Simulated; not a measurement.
# Mg2Sn: response to strain, part 2 of 2

Aim: deform Mg2Sn (zz strain of +1 %) and compute stress, forces and field gradients with LAPW, PAW and all-electron datasets made for the crystal.

DFT LDA; a database cell (COD). «Crystal datasets» are all-electron PAW datasets made for this crystal.

## Step 5: Datasets made for this crystal

Contents of input.yaml:

```yaml
crystal:
  lattice:
    - [0.0, 3.3795, 3.413295]
    - [3.3795, 0.0, 3.413295]
    - [3.3795, 3.3795, 0.0]
  atoms:
    - { symbol: Mg, position: [0.25, 0.25, 0.25] }
    - { symbol: Mg, position: [0.75, 0.75, 0.75] }
    - { symbol: Sn, position: [0.0, 0.0, 0.0] }
kpoints:
  mp_grid: { grid: [11, 11, 11] }
scf:
  occupations: { method: fermi_dirac, width: 0.08 }
hamiltonian:
  xc: lda
  pseudopotentials: { kind: all_electron, datasets: crystal }
output:
  forces: true
  stress: true
  eigenvalues: true
  efg: { contact_densities: true }
```

On the command line:

```bash
> dft run input.yaml --threads 1 --pin off --max-ram 4096MiB --backend cpu --events-out ev --progress --plain --runs-dir out
```

Output:

```text
hamiltonian.pseudopotentials.datasets: crystal makes datasets for this crystal and solves the spheres of its atoms anew in each pass: cutoff 240.0 eV, the density's 960.0 eV; for an error of 0.50 meV an atom under PBE, 1.5 meV for the cell; an energy difference from a run of another recipe may be off by several times the error for the cell, under r2SCAN by more, where some 0.1 meV an atom stays at smaller errors; Mg in spheres of 1.376 Å, 2 of its electrons in bands, 8 on its site; Sn in spheres of 1.376 Å, 14 of its electrons in bands; only band paths and densities of states list, in semicore columns, the levels of the semicore shells that are solved separately: 2s of Mg, 2p of Mg
band count auto-derived: 14 (N_el = 18.0; filled up to band 9; 13 by the electrons, moments and atoms)
Sn: output.efg is read without spin–orbit coupling, which moves field gradients at and beside such atoms by some per cent and up to a factor of two; PAW files take it under magnetization.noncollinear and magnetization.spin_orbit
Engine: dft
Pseudopotentials: kind: all_electron
Pseudopotential: Mg, paw, valence charge 10, recommended cutoff 240 eV (normal), Koelling and Harmon's equation, gaussian nucleus
Pseudopotential: Sn, paw, valence charge 14, recommended cutoff 240 eV (normal), Koelling and Harmon's equation, gaussian nucleus
Functional definition: SPW92
  exchange = slater_x
  correlation = pw_c
Crystal: 3 atoms, lattice volume = 77.967 Å³
Basis set: ecut = 240 eV, 645 PW (Γ)
Bands: 14, of which v1, the nominal top of the filled ones, is band 9 counted from 1 (8 counted from 0)
Symmetry: 16 space group operations
Space group: I4/mmm (ITA 139), of the structure as read, at distance tolerance 4.3e-5 Å
k-points: 126 of 1331
Non-local potential: Mg, projectors of the file, l = 0: 1, l = 1: 1
Non-local potential: Sn, projectors of the file, l = 0: 1, l = 1: 1, l = 2: 2
PAW form: soft (Blöchl's): semilocal exchange-correlation on the pseudo side does not see the compensation charge
PAW one-centre angular grid: Mg, 110 points (default); XC on its mesh's 2015 points in the sphere
PAW one-centre angular grid: Sn, 590 points (default); XC on its mesh's 1863 points in the sphere
Initial density: superposition of atomic densities (neutral atoms: chi_scale 0, normalization atom)
Initial wavefunctions: pseudopotential atomic-orbital guess
Functional: x = slater, c = lda
iter 1 solved again at ethr=6.47e-3 eV; its pass at ethr=1.00e-1 eV (dr2=1.16e0 eV) is discarded
SCF iter   1: F=—  HF=-178804.492424 eV  |F-HF|=—  |Δ(HF+E_count)|=         —  Δρ=2.88e-2  dr2=1.20e0  ethr=6.47e-3  ⟨swp⟩=3.3  Hψ=10687  notcnv=0
preconditioner: auto → none  [insulator: Δε(μ)=0.362 eV  Ē_g=7.530 eV  σ=0.080 eV  W_gap=0.80  n_scr=14 (ndim 8)  ℏωp=11.9 eV  f_vac=0.000  D(μ)=0.04/eV (n_scr^D=0)  ε∞_Penn≈3.5]
iter 2 solved again at ethr=4.39e-4 eV; its pass at ethr=6.47e-3 eV (dr2=7.89e-2 eV) is discarded
SCF iter   2: F=—  HF=-178804.115886 eV  |F-HF|=—  |Δ(HF+E_count)|=   3.77e-1  Δρ=9.77e-3  dr2=7.87e-2  ethr=4.39e-4  ⟨swp⟩=2.4  Hψ=8625  notcnv=0  defer=25
SCF iter   3: F=—  HF=-178804.097461 eV  |F-HF|=—  |Δ(HF+E_count)|=   1.84e-2  Δρ=2.97e-3  dr2=8.77e-3  ethr=4.37e-4  ⟨swp⟩=3.2  Hψ=3720  notcnv=0  defer=15
SCF iter   4: F=—  HF=-178804.096275 eV  |F-HF|=—  |Δ(HF+E_count)|=   1.19e-3  Δρ=5.48e-4  dr2=1.72e-4  ethr=4.87e-5  ⟨swp⟩=2.1  Hψ=2973  notcnv=0  defer=13
SCF iter   5: F=—  HF=-178804.097952 eV  |F-HF|=—  |Δ(HF+E_count)|=   1.68e-3  Δρ=1.26e-4  dr2=6.23e-6  ethr=9.53e-7  ⟨swp⟩=3.1  Hψ=4275  notcnv=0  defer=10
SCF iter   6: F=—  HF=-178804.097950 eV  |F-HF|=—  |Δ(HF+E_count)|=   1.96e-6  Δρ=3.83e-5  dr2=4.64e-7  ethr=3.46e-8  ⟨swp⟩=2.9  Hψ=3135  notcnv=0  defer=2
SCF iter   7: F=-178804.097950 eV  HF=-178804.097950 eV  |F-HF|=8.73e-11  |Δ(HF+E_count)|=   4.69e-7  Δρ=7.20e-7  dr2=5.93e-10  ethr=2.58e-9  ⟨swp⟩=3.0  Hψ=3363  notcnv=0  defer=1
1 of the run's printed levels, from 14.33 eV on, may lie off, as they stand: their residual norms reach 0.0011 eV (residual_norms_ev in the JSON report holds each one's)
SCF 1 converged in 7 iterations: F = -178804.097951 eV  dr2 = 5.93e-10
  Residual-converged pass: ⟨swp⟩=3.5  Hψ=4044  notcnv=0  max |occ|·‖R‖ = 6.4e-6 eV (tolerance 6.5e-6 eV)  dr2=5.35e-10  dr2_onsite=3.05e-9  max |Δocc| = 3.0e-9
SCF converged after 7 iterations
Free energy (F): -178804.097951 eV
Harris-Foulkes:  -178804.097951 eV  (|F-HF|=8.73e-11)
Internal energy: -178804.090817 eV  (E = F + TS)
E sigma→0 (E₀):  -178804.094384 eV
Entropy (-TS):   -0.007134 eV (-2.378 meV/atom)
Past the cutoff: the bands carry plane waves up to 1.75 times it, of which those up to 1.5 times it add -0.000155 eV an atom, each by itself; the spheres take 0.000326 eV an atom off the energy for waves past 1.75 times it
By the cutoff:   a pressure is off by up to 0.007 GPa (1.2 times the spheres' own share and the shells' term, over an atom's volume, and 0.004 GPa: a bound that held against runs at twice the plane waves)
Past the cutoffs: a stress includes 0.0017 GPa for waves and charges beyond them, in addition to the slope of what the spheres take
In the spheres:  the bands' charges fall short by 2.0e-6 e at most (sound up to 1e-3), those of shells solved beside the bands by 4.6e-8 e (sound up to 5e-4)
Fermi energy:    7.538776 eV
--- Per-component energies (eV) ---
  The terms above E_closure are by the made datasets' own strengths, without shells solved beside the bands.
--- Forces (eV/Å), atoms counted from 1 ---
  atom   1  Mg     0.00000000     0.00000000    -0.00000000
  atom   2  Mg    -0.00000000    -0.00000000     0.00000000
  atom   3  Sn    -0.00000000     0.00000000     0.00000000
  max |Σ_I F_I| component: 3.47e-18 eV/Å
--- Stress (GPa, compression-positive) ---
       -2.010238       0.000000      -0.000000
        0.000000      -2.010238      -0.000000
       -0.000000      -0.000000      -2.475465
  P = ⅓ Tr σ = -2.1653 GPa (-21.653 kbar)
  It holds what live shells' own plane waves past their cutoff add
--- PAW observables at the nuclei: V_zz in 10²¹ V/m², potentials from the cell's mean, atoms counted from 1 ---
  atom   1  Mg V_zz =    +0.004601   η = 0.0000   by run symmetry: allowed
            electrostatic potential = -1097.657849 V   contact ρ = 7720.899449 e/Å³
  atom   2  Mg V_zz =    +0.004601   η = 0.0000   by run symmetry: allowed
            electrostatic potential = -1097.657849 V   contact ρ = 7720.899449 e/Å³
  atom   3  Sn V_zz =    +0.412433   η = 0.0000   by run symmetry: allowed
            electrostatic potential = -8164.885191 V   contact ρ = 1231316.941919 e/Å³
--- Band table (eV; the first three rows and the last of 126) ---
  k-point 0: bands = ["-13.2940", "-13.2940", "-13.2922", "-13.2566", "-13.2543", "-1.5225", "7.5515", "7.5949", "7.5949", "8.8006", "9.7271", "9.7271"]
  k-point 1: bands = ["-13.2939", "-13.2938", "-13.2920", "-13.2566", "-13.2543", "-1.4565", "6.7412", "7.4583", "7.4902", "9.0781", "9.8948", "9.9222"]
  k-point 2: bands = ["-13.2938", "-13.2931", "-13.2914", "-13.2564", "-13.2542", "-1.2639", "5.5185", "7.2272", "7.2677", "8.7840", "10.1955", "10.2055"]
  k-point 125: bands = ["-13.2954", "-13.2881", "-13.2879", "-13.2584", "-13.2515", "0.1803", "3.0240", "5.1519", "5.5906", "7.6446", "8.1868", "14.3299"]
```

It took 17 s on 1 thread of Intel Xeon Platinum 8259CL at 2.50GHz (Skylake/Cascade Lake), shared host; peak memory 0.63 GiB.

Result: pressure -2.17 GPa; Vzz Mg1 0.00 (η = 0.00), Sn3 0.41 (η = 0.00) (10²¹ V/m²).

## Step 6: Side by side

Stress (GPa, compression positive):

```
          method     xx     yy     zz    yz    xz    xy
            LAPW  -2.01  -2.01  -2.47  0.00  0.00  0.00
             PAW  -2.03  -2.03  -2.49  0.00  0.00  0.00
crystal datasets  -2.01  -2.01  -2.48  0.00  0.00  0.00
```

| method | pressure (GPa) | Vzz Mg1 (10²¹ V/m²) | Vzz Sn3 (10²¹ V/m²) | SCF cycles, by the record's count |
| --- | --- | --- | --- | --- |
| LAPW | -2.16 | – | – | 7 |
| PAW | -2.18 | 0.00 | 0.41 | 7 |
| crystal datasets | -2.17 | 0.00 | 0.41 | 7 |

## Step 7: What came out

What follows sums up all 2 parts.

```
                                 quantity                                              value
                                 pressure  LAPW -2.16, PAW -2.18, crystal datasets -2.17 GPa
largest shear or deviatoric stress (LAPW)                                           0.31 GPa
```

What this shows: The largest part of the stress beyond the pressure is 0.31 GPa in size, in the zz component; the atoms are carried along and not relaxed. No run of the undeformed cell stands beside it, so pressure and stress hold what the given cell had before the change, as far as its symmetry allows. PAW: stress within 0.02 GPa of LAPW. Crystal datasets: stress within 0.01 GPa of LAPW.
